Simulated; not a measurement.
# TiWC2 under changes of volume

One of the cells (10.308 Å³/atom); the others are scaled copies at fixed shape and fractional positions:

```
W Ti C
1.0
     1.53442    0.88590    5.05550
    -1.53442    0.88590    5.05550
     0.00000   -1.77180    5.05550
W Ti C
1 1 2
Direct
  0.00000 0.00000 0.00000
  0.50000 0.50000 0.50000
  0.75063 0.75063 0.75063
  0.24937 0.24937 0.24937
```

The cell comes from a database or a generator and needn't be the stable form of this composition.

```yaml
Program: an electronic-structure code
Functional: PBEsol
Potentials_or_basis: built-in PAW
Cutoff: "420 eV (not typed: the program's choice for these potentials)"
k_mesh: 10 × 10 × 10
Occupations: fermi-dirac, width 0.05 eV
Spin: no spin polarisation
```

| volume (Å³/atom) | energy over the lowest point (meV/atom) | pressure (GPa) | largest force (eV/Å) |
| --- | --- | --- | --- |
| 9.690 | 10.52 | 11.7 | 0.246 |
| 9.896 | 0.52 | 4.0 | 0.136 |
| 10.102 | 0.00 | -3.0 | 0.035 |
| 10.308 | 8.00 | -9.3 | 0.058 |
| 10.514 | ? | ? | ? |
| 10.721 | 46.18 | -20.0 | 0.223 |
| 10.927 | 74.89 | -24.5 | 0.296 |

Task: What does the run at 10.514 Å³/atom give?

Result: Energy over the lowest point 23.65 meV/atom; pressure -14.9 GPa; largest force 0.144 eV/Å.

Worked out: A Birch-Murnaghan fit of order 3 (a polynomial in V^(-2/3)) to the other rows has its minimum at 10.01 Å³/atom with B0 = V·E''(V) = 337 GPa and B' = 4.2 at fixed shape and positions, which overstates the stiffness. It gives 23.59 meV/atom at 10.514 Å³/atom, against the run's 23.65, and -dE/dV = -14.9 GPa, against -14.9.

Energies are extrapolated to zero smearing.

Caveats: the PAW data sets come from PBE, with cores solved anew for the run's functional, which leaves a small shift of forces and pressure.

Time and hardware: 7 timed runs behind this (PBEsol single point; inputs of 4 atoms) took 4.8 to 8.9 s of wall time each (median 6.4 s), on one thread of Intel Xeon at 2.3 GHz. Launch command: `dft run input.yaml --threads 1 --pin off --max-ram 3584MiB --backend cpu --events-out ev --progress --plain --runs-dir out`. The hosts were shared, and the program was a development build.
